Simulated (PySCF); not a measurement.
**From one method to the next for CsF**

Aim: see what other levels and later steps give for CsF.

Program: PySCF 2.14.0. Level of theory: method and basis as typed in the scripts. These are calculated values, not measurements.

3 further runs of the same task are left out: 3 that didn't finish.

### 1 The starting structure

CsF: 2 atoms, charge 0, spin multiplicity 1.

Bond lengths: Cs1–F2 2.623 Å.

### 2 The run that the others are compared with

File input.py:

```python
from pyscf import gto, scf, mp

mol = gto.M(
    atom='Cs 0 0 0; F 0 0 2.623',
    basis='jorge-dzp-dkh',
    charge=0,
    spin=0,
    verbose=4,
)
mf = scf.RHF(mol)
mf = mf.sfx2c1e()
mf.kernel()
mp.MP2(mf, frozen=19).kernel()
mf.dip_moment()
print('orbital energies (hartree):', mf.mo_energy[..., max(0, mol.nelec[1]-3):mol.nelec[0]+3].round(4))
```

Started as:

```console
OMP_NUM_THREADS=1 python input.py
```

Standard output:

```text
PySCF version 2.14.0

[INPUT] verbose = 4
[INPUT] num. atoms = 2
[INPUT] num. electrons = 64
[INPUT] charge = 0
[INPUT] spin (= nelec alpha-beta = 2S) = 0
[INPUT] symmetry False subgroup None
[INPUT] Mole.unit = angstrom
[INPUT] Symbol           X                Y                Z      unit          X                Y                Z       unit  Magmom
[INPUT]  1 Cs     0.000000000000   0.000000000000   0.000000000000 AA    0.000000000000   0.000000000000   0.000000000000 Bohr   0.0
[INPUT]  2 F      0.000000000000   0.000000000000   2.623000000000 AA    0.000000000000   0.000000000000   4.956751624734 Bohr   0.0

nuclear repulsion = 99.8637893272589
number of shells = 24
number of NR pGTOs = 134
number of NR cGTOs = 56
basis = jorge-dzp-dkh
ecp = {}

******** <class 'pyscf.x2c.sfx2c1e.sfX2C1eRHF'> ********
method = sfX2C1eRHF
initial guess = minao
damping factor = 0
level_shift factor = 0
DIIS = <class 'pyscf.scf.diis.CDIIS'>
diis_start_cycle = 1
diis_space = 8
diis_damp = 0
SCF conv_tol = 1e-09
SCF conv_tol_grad = None
SCF max_cycles = 50
direct_scf = True
direct_scf_tol = 1e-13

******** <class 'pyscf.x2c.sfx2c1e.SpinFreeX2CHelper'> ********
approx = 1e
xuncontract = 1
Set gradient conv threshold to 3.16228e-05
Initial guess from minao.
init E= -7879.36383428538
  HOMO = -0.599827295025229  LUMO = -0.0546860353701355  gap/eV = 14.83405
cycle= 1 E= -7880.4827949561  delta_E= -1.12  |g|= 0.712  |ddm|= 1.41
  HOMO = -0.16609307447603  LUMO = -0.0113657492695183  gap/eV = 4.21034
cycle= 2 E= -7880.53257682193  delta_E= -0.0498  |g|= 0.499  |ddm|= 0.926
  HOMO = -0.33589885538273  LUMO = -0.0108764037660163  gap/eV = 8.84431
cycle= 3 E= -7880.57228161655  delta_E= -0.0397  |g|= 0.00896  |ddm|= 0.354
  HOMO = -0.338102686179238  LUMO = -0.0104745825087293  gap/eV = 8.91521
cycle= 4 E= -7880.57232367877  delta_E= -4.21e-05  |g|= 0.00181  |ddm|= 0.0319
  HOMO = -0.338140614285276  LUMO = -0.0103975660917883  gap/eV = 8.91834
cycle= 5 E= -7880.57232624162  delta_E= -2.56e-06  |g|= 0.000365  |ddm|= 0.00877
  HOMO = -0.338085303269935  LUMO = -0.0103844357291139  gap/eV = 8.91719
cycle= 6 E= -7880.5723263517  delta_E= -1.1e-07  |g|= 9.17e-05  |ddm|= 0.00159
  HOMO = -0.338076922397366  LUMO = -0.0103817795787093  gap/eV = 8.91704
cycle= 7 E= -7880.57232636264  delta_E= -1.09e-08  |g|= 2.87e-05  |ddm|= 0.000426
  HOMO = -0.338076095990701  LUMO = -0.0103806814586669  gap/eV = 8.91705
cycle= 8 E= -7880.57232636381  delta_E= -1.17e-09  |g|= 3e-06  |ddm|= 0.000169
  HOMO = -0.338076254895393  LUMO = -0.0103805989081045  gap/eV = 8.91705
cycle= 9 E= -7880.57232636382  delta_E= -1.18e-11  |g|= 4.85e-07  |ddm|= 1.4e-05
  HOMO = -0.338076279003828  LUMO = -0.0103806027460449  gap/eV = 8.91705
Extra cycle  E= -7880.57232636383  delta_E= -3.64e-12  |g|= 1.81e-07  |ddm|= 9.53e-07
converged SCF energy = -7880.57232636383

******** <class 'pyscf.mp.mp2.RMP2'> ********
nocc = 13, nmo = 37
frozen orbitals 19
E(RMP2) = -7880.82212347922  E_corr = -0.249797115391463
E(SCS-RMP2) = -7880.80933397045  E_corr = -0.237007606626176
E_corr(same-spin) = -0.0724026136656686
E_corr(oppo-spin) = -0.177394501725794
Dipole moment(X, Y, Z, Debye):  0.00000, -0.00000, -11.79989
orbital energies (hartree): [-0.3401 -0.3401 -0.3381 -0.0104  0.033   0.033 ]
```

It took 1.6 s on 1 thread of Arm Neoverse V1, shared host; peak memory 0.13 GiB.

Base result: E(SCF) = -7880.572326 Eh, 9 cycles, E(MP2) − E(SCF) = -0.24980 Eh, μ = 11.80 D (of the SCF density).

The bond length is a typed value, not an optimised one.

### 3 Pbesol (RKS)

Run 1 changes functional: none (Hartree–Fock) → pbesol; SCF type: RHF → RKS; step after the SCF: mp2 → analyze.

File input.py:

```python
from pyscf import gto, dft

mol = gto.M(
    atom='Cs 0 0 0; F 0 0 2.623',
    basis='jorge-dzp-dkh',
    charge=0,
    spin=0,
    verbose=4,
)
mf = dft.RKS(mol, xc='pbesol')
mf = mf.sfx2c1e()
mf.kernel()
mf.analyze()
print('orbital energies (hartree):', mf.mo_energy[..., max(0, mol.nelec[1]-3):mol.nelec[0]+3].round(4))
```

Started as:

```console
OMP_NUM_THREADS=1 python input.py
```

Standard output:

```text
[... 20 set-up lines left out, the same as in an earlier log ...]
******** <class 'pyscf.x2c.sfx2c1e.sfX2C1eRKS'> ********
method = sfX2C1eRKS
[... 12 set-up lines left out, the same as in an earlier log ...]
XC library pyscf.dft.libxc version 7.0.0
    S. Lehtola, C. Steigemann, M. J.T. Oliveira, and M. A.L. Marques.,  SoftwareX 7, 1–5 (2018)
XC functionals = pbesol
    J. P. Perdew, A. Ruzsinszky, G. I. Csonka, O. A. Vydrov, G. E. Scuseria, L. A. Constantin, X. Zhou, and K. Burke.,  Phys. Rev. Lett. 100, 136406 (2008)
    J. P. Perdew, A. Ruzsinszky, G. I. Csonka, O. A. Vydrov, G. E. Scuseria, L. A. Constantin, X. Zhou, and K. Burke.,  Phys. Rev. Lett. 100, 136406 (2008)
radial grids:
    Treutler-Ahlrichs [JCP 102, 346 (1995); DOI:10.1063/1.469408] (M4) radial grids
[... 1 set-up line left out, the same as in an earlier log ...]
becke partition: Becke, JCP 88, 2547 (1988); DOI:10.1063/1.454033
pruning grids: <function nwchem_prune>
grids dens level: 3
symmetrized grids: False
atomic radii adjust function: <function treutler_atomic_radii_adjust>
small_rho_cutoff = 0
[... 6 set-up lines left out, the same as in an earlier log ...]
tot grids = 37976
init E= -7879.00246331294
  HOMO = -0.443530884660802  LUMO = -0.0845282084294705  gap/eV = 9.76896
cycle= 1 E= -7879.74952819844  delta_E= -0.747  |g|= 0.915  |ddm|= 1.36
  HOMO = 0.00569265438642057  LUMO = 0.0251492958548394  gap/eV = 0.52944
cycle= 2 E= -7868.63650299837  delta_E= 11.1  |g|= 2.81  |ddm|= 5.12
  HOMO = -0.492133949978216  LUMO = -0.0767826603893966  gap/eV = 11.30228
cycle= 3 E= -7879.73554088616  delta_E= -11.1  |g|= 0.926  |ddm|= 5.11
  HOMO = -0.490125960924218  LUMO = -0.0761814945369148  gap/eV = 11.26400
cycle= 4 E= -7879.73879272124  delta_E= -0.00325  |g|= 0.916  |ddm|= 0.0286
  HOMO = -0.455609531370666  LUMO = -0.074297514391952  gap/eV = 10.37603
cycle= 5 E= -7879.7660765771  delta_E= -0.0273  |g|= 0.839  |ddm|= 0.167
  HOMO = -0.0241985080277339  LUMO = -0.0211282454129641  gap/eV = 0.08355
cycle= 6 E= -7878.01966919586  delta_E= 1.75  |g|= 2.44  |ddm|= 3.72
  HOMO = -0.0178977980898051  LUMO = -0.0159453734941107  gap/eV = 0.05313
cycle= 7 E= -7877.36789434278  delta_E= 0.652  |g|= 2.97  |ddm|= 0.411

WARN: HOMO -0.0280457133544615 == LUMO -0.0272782649495899

cycle= 8 E= -7878.28035962494  delta_E= -0.912  |g|= 2.29  |ddm|= 0.607

WARN: HOMO -0.0297439294623347 == LUMO -0.0289753348801905

cycle= 9 E= -7878.39004742729  delta_E= -0.11  |g|= 2.21  |ddm|= 0.0948
  HOMO = -0.116155722486275  LUMO = -0.054290847210812  gap/eV = 1.68343
cycle= 10 E= -7879.90361607635  delta_E= -1.51  |g|= 0.0929  |ddm|= 3.21
  HOMO = -0.119168562435115  LUMO = -0.0620481053194908  gap/eV = 1.55433
cycle= 11 E= -7879.90432256688  delta_E= -0.000706  |g|= 0.0981  |ddm|= 0.12
  HOMO = -0.106343893142731  LUMO = -0.0629909214245709  gap/eV = 1.17969
cycle= 12 E= -7879.90678544163  delta_E= -0.00246  |g|= 0.00622  |ddm|= 0.24
  HOMO = -0.106246353260197  LUMO = -0.0633905068914612  gap/eV = 1.16617
cycle= 13 E= -7879.90678106725  delta_E= 4.37e-06  |g|= 0.00704  |ddm|= 0.00845
  HOMO = -0.107055047609068  LUMO = -0.0632739751854271  gap/eV = 1.19134
cycle= 14 E= -7879.90679461808  delta_E= -1.36e-05  |g|= 0.00059  |ddm|= 0.0182
  HOMO = -0.106957004209354  LUMO = -0.0632513077848396  gap/eV = 1.18929
cycle= 15 E= -7879.90679475052  delta_E= -1.32e-07  |g|= 9.38e-05  |ddm|= 0.00181
  HOMO = -0.106943664819723  LUMO = -0.0632495843654215  gap/eV = 1.18898
cycle= 16 E= -7879.90679475347  delta_E= -2.94e-09  |g|= 1.25e-05  |ddm|= 0.000271
  HOMO = -0.106941817312296  LUMO = -0.0632491487483776  gap/eV = 1.18894
cycle= 17 E= -7879.90679475352  delta_E= -5.55e-11  |g|= 1.74e-06  |ddm|= 3.72e-05
  HOMO = -0.106940610562768  LUMO = -0.0632490208233983  gap/eV = 1.18891
Extra cycle  E= -7879.9067947535  delta_E= 1.64e-11  |g|= 8.36e-06  |ddm|= 2.41e-05
converged SCF energy = -7879.9067947535
**** SCF Summaries ****
Total Energy =                       -7879.906794753504983
Nuclear Repulsion Energy =              99.863789327258857
One-electron Energy =               -10985.466042387044581
Two-electron Energy =                 3005.695458306280671
Two-electron Coulomb Energy =         3206.738992664878424
DFT Exchange-Correlation Energy =     -201.043534358597839
HOMO-LUMO gap [eV] =                     1.188908714225461
**** MO energy ****
MO #1   energy= -1312.25119573541  occ= 2
MO #2   energy= -205.451212511307  occ= 2
MO #3   energy= -184.80032714666   occ= 2
MO #4   energy= -184.800327146653  occ= 2
MO #5   energy= -184.800277099789  occ= 2
MO #6   energy= -42.6191917482968  occ= 2
MO #7   energy= -35.815458324525   occ= 2
MO #8   energy= -35.8154583244969  occ= 2
MO #9   energy= -35.8152655246641  occ= 2
MO #10  energy= -25.8836688970404  occ= 2
MO #11  energy= -25.8836688970294  occ= 2
MO #12  energy= -25.8833753384002  occ= 2
MO #13  energy= -25.8833753383956  occ= 2
MO #14  energy= -25.8832796852306  occ= 2
MO #15  energy= -23.9600121143451  occ= 2
MO #16  energy= -8.00727254733215  occ= 2
MO #17  energy= -5.83000576097805  occ= 2
MO #18  energy= -5.83000576097259  occ= 2
MO #19  energy= -5.82792252514027  occ= 2
MO #20  energy= -2.68990472722012  occ= 2
MO #21  energy= -2.68990472661515  occ= 2
MO #22  energy= -2.68767705695251  occ= 2
MO #23  energy= -2.68767705694079  occ= 2
MO #24  energy= -2.68696833988412  occ= 2
MO #25  energy= -0.986230228141742 occ= 2
MO #26  energy= -0.78259287703093  occ= 2
MO #27  energy= -0.502962298259338 occ= 2
MO #28  energy= -0.502962298236148 occ= 2
MO #29  energy= -0.486574822802038 occ= 2
MO #30  energy= -0.114764521619281 occ= 2
MO #31  energy= -0.106940610587992 occ= 2
MO #32  energy= -0.106940610562768 occ= 2
MO #33  energy= -0.0632490208233983 occ= 0
MO #34  energy= -0.0076305140023752 occ= 0
MO #35  energy= -0.0076305139795656 occ= 0
MO #36  energy= 0.0151343882856054 occ= 0
MO #37  energy= 0.027134889027254  occ= 0
MO #38  energy= 0.412091349933353  occ= 0
MO #39  energy= 0.412091349977253  occ= 0
MO #40  energy= 0.461548803000023  occ= 0
MO #41  energy= 0.907730244960642  occ= 0
MO #42  energy= 0.907730245008978  occ= 0
MO #43  energy= 0.949106710745486  occ= 0
MO #44  energy= 1.70001228828387   occ= 0
MO #45  energy= 3.80761830242675   occ= 0
MO #46  energy= 3.80780487583929   occ= 0
MO #47  energy= 3.80780487586784   occ= 0
MO #48  energy= 3.81396107206484   occ= 0
MO #49  energy= 3.81474658132412   occ= 0
MO #50  energy= 10.4839097801309   occ= 0
MO #51  energy= 10.4839097803416   occ= 0
MO #52  energy= 10.4854444579642   occ= 0
MO #53  energy= 10.4854444579821   occ= 0
MO #54  energy= 10.4893630342849   occ= 0
MO #55  energy= 41.5440662054375   occ= 0
MO #56  energy= 1234.10842069985   occ= 0
 ** Mulliken pop on meta-lowdin orthogonal AOs  **
 ** Mulliken pop  **
pop of  0 Cs 1s           2.00000
pop of  0 Cs 2s           1.99989
pop of  0 Cs 3s           1.99999
pop of  0 Cs 4s           1.99999
pop of  0 Cs 5s           1.99972
pop of  0 Cs 6s           0.09776
pop of  0 Cs 7s           0.01029
pop of  0 Cs 8s           0.01010
pop of  0 Cs 2px          2.00000
pop of  0 Cs 2py          2.00000
pop of  0 Cs 2pz          2.00000
pop of  0 Cs 3px          1.99999
pop of  0 Cs 3py          1.99999
pop of  0 Cs 3pz          1.99997
pop of  0 Cs 4px          1.99984
pop of  0 Cs 4py          1.99984
pop of  0 Cs 4pz          1.99974
pop of  0 Cs 5px          1.99914
pop of  0 Cs 5py          1.99914
pop of  0 Cs 5pz          1.99571
pop of  0 Cs 6px          0.02436
pop of  0 Cs 6py          0.02436
pop of  0 Cs 6pz          0.02146
pop of  0 Cs 7px          0.00138
pop of  0 Cs 7py          0.00138
pop of  0 Cs 7pz          0.00188
pop of  0 Cs 3dxy         1.99997
pop of  0 Cs 3dyz         1.99997
pop of  0 Cs 3dz^2        1.99997
pop of  0 Cs 3dxz         1.99997
pop of  0 Cs 3dx2-y2      1.99997
pop of  0 Cs 4dxy         1.99999
pop of  0 Cs 4dyz         1.99999
pop of  0 Cs 4dz^2        1.99996
pop of  0 Cs 4dxz         1.99999
pop of  0 Cs 4dx2-y2      1.99999
pop of  0 Cs 5dxy         0.00003
pop of  0 Cs 5dyz         0.00004
pop of  0 Cs 5dz^2        0.00004
pop of  0 Cs 5dxz         0.00004
pop of  0 Cs 5dx2-y2      0.00003
pop of  1 F 1s            1.99997
pop of  1 F 2s            1.98016
pop of  1 F 3s            0.00149
pop of  1 F 4s            0.00011
pop of  1 F 2px           1.96768
pop of  1 F 2py           1.96768
pop of  1 F 2pz           1.87314
pop of  1 F 3px           0.00759
pop of  1 F 3py           0.00759
pop of  1 F 3pz           0.00861
pop of  1 F 3dxy          0.00000
pop of  1 F 3dyz          0.00003
pop of  1 F 3dz^2         0.00006
pop of  1 F 3dxz          0.00003
pop of  1 F 3dx2-y2       0.00000
 ** Mulliken atomic charges  **
charge of    0Cs =      0.81413
charge of    1F =     -0.81413
Dipole moment(X, Y, Z, Debye):  0.00000, -0.00000, -9.52495
orbital energies (hartree): [-0.1148 -0.1069 -0.1069 -0.0632 -0.0076 -0.0076]
```

It took 3.9 s on 1 thread of Arm Neoverse V1, shared host; peak memory 0.21 GiB.

This run: E(SCF) = -7879.906795 Eh, μ = 9.52 D.

### 4 Gradient

Run 2 changes step after the SCF: mp2 → gradient.

input.py: that of step 2 with these lines changed.

```diff
@@ -1,2 +1,2 @@
-from pyscf import gto, scf, mp
+from pyscf import gto, scf
 
@@ -12,3 +12,3 @@
 mf.kernel()
-mp.MP2(mf, frozen=19).kernel()
+mf.nuc_grad_method().kernel()
 mf.dip_moment()
```

Started as:

```console
OMP_NUM_THREADS=1 python input.py
```

Standard output:

```text
[... 40 set-up lines left out, the same as in an earlier log ...]
init E= -7879.36383428538
  HOMO = -0.599827295025229  LUMO = -0.0546860353701355  gap/eV = 14.83405
cycle= 1 E= -7880.4827949561  delta_E= -1.12  |g|= 0.712  |ddm|= 1.41
  HOMO = -0.16609307447603  LUMO = -0.0113657492695183  gap/eV = 4.21034
cycle= 2 E= -7880.53257682193  delta_E= -0.0498  |g|= 0.499  |ddm|= 0.926
  HOMO = -0.33589885538273  LUMO = -0.0108764037660163  gap/eV = 8.84431
cycle= 3 E= -7880.57228161655  delta_E= -0.0397  |g|= 0.00896  |ddm|= 0.354
  HOMO = -0.338102686179238  LUMO = -0.0104745825087293  gap/eV = 8.91521
cycle= 4 E= -7880.57232367877  delta_E= -4.21e-05  |g|= 0.00181  |ddm|= 0.0319
  HOMO = -0.338140614285276  LUMO = -0.0103975660917883  gap/eV = 8.91834
cycle= 5 E= -7880.57232624162  delta_E= -2.56e-06  |g|= 0.000365  |ddm|= 0.00877
  HOMO = -0.338085303269935  LUMO = -0.0103844357291139  gap/eV = 8.91719
cycle= 6 E= -7880.5723263517  delta_E= -1.1e-07  |g|= 9.17e-05  |ddm|= 0.00159
  HOMO = -0.338076922397366  LUMO = -0.0103817795787093  gap/eV = 8.91704
cycle= 7 E= -7880.57232636264  delta_E= -1.09e-08  |g|= 2.87e-05  |ddm|= 0.000426
  HOMO = -0.338076095990701  LUMO = -0.0103806814586669  gap/eV = 8.91705
cycle= 8 E= -7880.57232636381  delta_E= -1.17e-09  |g|= 3e-06  |ddm|= 0.000169
  HOMO = -0.338076254895393  LUMO = -0.0103805989081045  gap/eV = 8.91705
cycle= 9 E= -7880.57232636382  delta_E= -1.18e-11  |g|= 4.85e-07  |ddm|= 1.4e-05
  HOMO = -0.338076279003828  LUMO = -0.0103806027460449  gap/eV = 8.91705
Extra cycle  E= -7880.57232636383  delta_E= -3.64e-12  |g|= 1.81e-07  |ddm|= 9.53e-07
converged SCF energy = -7880.57232636383

******** <class 'pyscf.grad.rhf.Gradients'> for <class 'pyscf.x2c.sfx2c1e.sfX2C1eRHF'> ********
unit = Eh/Bohr
--------------- sfX2C1eRHF gradients ---------------
         x                y                z
0 Cs    -0.0000000000    -0.0000000000    -0.0111617158
1 F     0.0000000000     0.0000000000     0.0111617158
----------------------------------------------
Dipole moment(X, Y, Z, Debye):  0.00000, -0.00000, -11.79989
orbital energies (hartree): [-0.3401 -0.3401 -0.3381 -0.0104  0.033   0.033 ]
```

Wall time 3.3 s (1 thread of Arm Neoverse V1, shared host).

Outcome: E(SCF) = -7880.572326 Eh (no change), 9 cycles, μ = 11.80 D, gradient on the second atom 0.0112 Eh/bohr.

### 5 Stability test

Run 3 changes step after the SCF: mp2 → stability.

input.py: that of step 2 with these lines changed.

```diff
@@ -1,2 +1,2 @@
-from pyscf import gto, scf, mp
+from pyscf import gto, scf
 
@@ -12,3 +12,3 @@
 mf.kernel()
-mp.MP2(mf, frozen=19).kernel()
+mf.stability(internal=True, external=True)
 mf.dip_moment()
```

Started as:

```console
OMP_NUM_THREADS=1 python input.py
```

Standard output:

```text
[... 40 set-up lines left out, the same as in an earlier log ...]
init E= -7879.36383428538
  HOMO = -0.599827295025229  LUMO = -0.0546860353701355  gap/eV = 14.83405
cycle= 1 E= -7880.4827949561  delta_E= -1.12  |g|= 0.712  |ddm|= 1.41
  HOMO = -0.16609307447603  LUMO = -0.0113657492695183  gap/eV = 4.21034
cycle= 2 E= -7880.53257682193  delta_E= -0.0498  |g|= 0.499  |ddm|= 0.926
  HOMO = -0.33589885538273  LUMO = -0.0108764037660163  gap/eV = 8.84431
cycle= 3 E= -7880.57228161655  delta_E= -0.0397  |g|= 0.00896  |ddm|= 0.354
  HOMO = -0.338102686179238  LUMO = -0.0104745825087293  gap/eV = 8.91521
cycle= 4 E= -7880.57232367877  delta_E= -4.21e-05  |g|= 0.00181  |ddm|= 0.0319
  HOMO = -0.338140614285276  LUMO = -0.0103975660917883  gap/eV = 8.91834
cycle= 5 E= -7880.57232624162  delta_E= -2.56e-06  |g|= 0.000365  |ddm|= 0.00877
  HOMO = -0.338085303269935  LUMO = -0.0103844357291139  gap/eV = 8.91719
cycle= 6 E= -7880.5723263517  delta_E= -1.1e-07  |g|= 9.17e-05  |ddm|= 0.00159
  HOMO = -0.338076922397366  LUMO = -0.0103817795787093  gap/eV = 8.91704
cycle= 7 E= -7880.57232636264  delta_E= -1.09e-08  |g|= 2.87e-05  |ddm|= 0.000426
  HOMO = -0.338076095990701  LUMO = -0.0103806814586669  gap/eV = 8.91705
cycle= 8 E= -7880.57232636381  delta_E= -1.17e-09  |g|= 3e-06  |ddm|= 0.000169
  HOMO = -0.338076254895393  LUMO = -0.0103805989081045  gap/eV = 8.91705
cycle= 9 E= -7880.57232636382  delta_E= -1.18e-11  |g|= 4.85e-07  |ddm|= 1.4e-05
  HOMO = -0.338076279003828  LUMO = -0.0103806027460449  gap/eV = 8.91705
Extra cycle  E= -7880.57232636383  delta_E= -3.64e-12  |g|= 1.81e-07  |ddm|= 9.53e-07
converged SCF energy = -7880.57232636383
rhf_internal: lowest eigs of H = [0.86454278 0.86938423 0.86938631]
<class 'pyscf.x2c.sfx2c1e.sfX2C1eRHF'> wavefunction is stable in the internal stability analysis
rhf_real2complex: lowest eigs of H = [0.21379432 0.2152289  0.21523177]
<class 'pyscf.x2c.sfx2c1e.sfX2C1eRHF'> wavefunction is stable in the real -> complex stability analysis
rhf_external: lowest eigs of H = [0.20437131 0.21105791 0.21106666]
<class 'pyscf.x2c.sfx2c1e.sfX2C1eRHF'> wavefunction is stable in the RHF/RKS -> UHF/UKS stability analysis
Dipole moment(X, Y, Z, Debye):  0.00000, -0.00000, -11.79989
orbital energies (hartree): [-0.3401 -0.3401 -0.3381 -0.0104  0.033   0.033 ]
```

Run time: 2.2 s. Hardware: 1 thread of Arm Neoverse V1, shared host.

Result: E(SCF) = -7880.572326 Eh (no change), 9 cycles, μ = 11.80 D, internal stable; real -> complex stable; RHF/RKS -> UHF/UKS stable.

### 6 Frequency run

Run 4 changes step after the SCF: mp2 → frequency.

input.py: that of step 2 with these lines changed.

```diff
@@ -1,2 +1,3 @@
-from pyscf import gto, scf, mp
+from pyscf import gto, scf
+from pyscf.hessian import thermo
 
@@ -12,3 +13,4 @@
 mf.kernel()
-mp.MP2(mf, frozen=19).kernel()
+hess = mf.Hessian().kernel()
+print('wavenumber (cm^-1) =', thermo.harmonic_analysis(mol, hess)['freq_wavenumber'].round(1))
 mf.dip_moment()
```

Started as:

```console
OMP_NUM_THREADS=1 python input.py
```

Standard output:

```text
[... 40 set-up lines left out, the same as in an earlier log ...]
init E= -7879.36383428538
  HOMO = -0.599827295025229  LUMO = -0.0546860353701355  gap/eV = 14.83405
cycle= 1 E= -7880.4827949561  delta_E= -1.12  |g|= 0.712  |ddm|= 1.41
  HOMO = -0.16609307447603  LUMO = -0.0113657492695183  gap/eV = 4.21034
cycle= 2 E= -7880.53257682193  delta_E= -0.0498  |g|= 0.499  |ddm|= 0.926
  HOMO = -0.33589885538273  LUMO = -0.0108764037660163  gap/eV = 8.84431
cycle= 3 E= -7880.57228161655  delta_E= -0.0397  |g|= 0.00896  |ddm|= 0.354
  HOMO = -0.338102686179238  LUMO = -0.0104745825087293  gap/eV = 8.91521
cycle= 4 E= -7880.57232367877  delta_E= -4.21e-05  |g|= 0.00181  |ddm|= 0.0319
  HOMO = -0.338140614285276  LUMO = -0.0103975660917883  gap/eV = 8.91834
cycle= 5 E= -7880.57232624162  delta_E= -2.56e-06  |g|= 0.000365  |ddm|= 0.00877
  HOMO = -0.338085303269935  LUMO = -0.0103844357291139  gap/eV = 8.91719
cycle= 6 E= -7880.5723263517  delta_E= -1.1e-07  |g|= 9.17e-05  |ddm|= 0.00159
  HOMO = -0.338076922397366  LUMO = -0.0103817795787093  gap/eV = 8.91704
cycle= 7 E= -7880.57232636264  delta_E= -1.09e-08  |g|= 2.87e-05  |ddm|= 0.000426
  HOMO = -0.338076095990701  LUMO = -0.0103806814586669  gap/eV = 8.91705
cycle= 8 E= -7880.57232636381  delta_E= -1.17e-09  |g|= 3e-06  |ddm|= 0.000169
  HOMO = -0.338076254895393  LUMO = -0.0103805989081045  gap/eV = 8.91705
cycle= 9 E= -7880.57232636382  delta_E= -1.18e-11  |g|= 4.85e-07  |ddm|= 1.4e-05
  HOMO = -0.338076279003828  LUMO = -0.0103806027460449  gap/eV = 8.91705
Extra cycle  E= -7880.57232636383  delta_E= -3.64e-12  |g|= 1.81e-07  |ddm|= 9.53e-07
converged SCF energy = -7880.57232636383
wavenumber (cm^-1) = [259.7]
Dipole moment(X, Y, Z, Debye):  0.00000, -0.00000, -11.79989
orbital energies (hartree): [-0.3401 -0.3401 -0.3381 -0.0104  0.033   0.033 ]
```

Wall time 22 s (1 thread of Arm Neoverse V1, shared host).

This run: E(SCF) = -7880.572326 Eh (no change), 9 cycles, μ = 11.80 D, wavenumbers 260 cm⁻¹.

The bond length is a typed value, not an optimised one, so the wavenumber is not that of the minimum.

### 7 All runs together

| run | E(SCF) (hartree) | from base (eV) | cycles | gap (eV) | SCF dipole (D) | after the SCF |
| --- | --- | --- | --- | --- | --- | --- |
| base | -7880.572326 | 0 | 9 | 8.92 | 11.80 | MP2 correlation -6.797 eV, core frozen |
| pbesol (RKS) | -7879.906795 | not comparable | 17 | 1.19 | 9.52 | n/a |
| gradient | -7880.572326 | 0.0000 | 9 | 8.92 | 11.80 | n/a |
| stability test | -7880.572326 | 0.0000 | 9 | 8.92 | 11.80 | stable |
| frequency run | -7880.572326 | 0.0000 | 9 | 8.92 | 11.80 | highest mode 260 cm⁻¹ |

Wall time on 1 thread of Arm Neoverse V1, shared host, start-up included: base 1.6 s; pbesol (RKS) 3.9 s; gradient 3.3 s; stability test 2.2 s; frequency run 22 s.

In words: A lower total energy from another functional means nothing by itself. The dearest run is “frequency run”, at 22 s against 1.6 s.
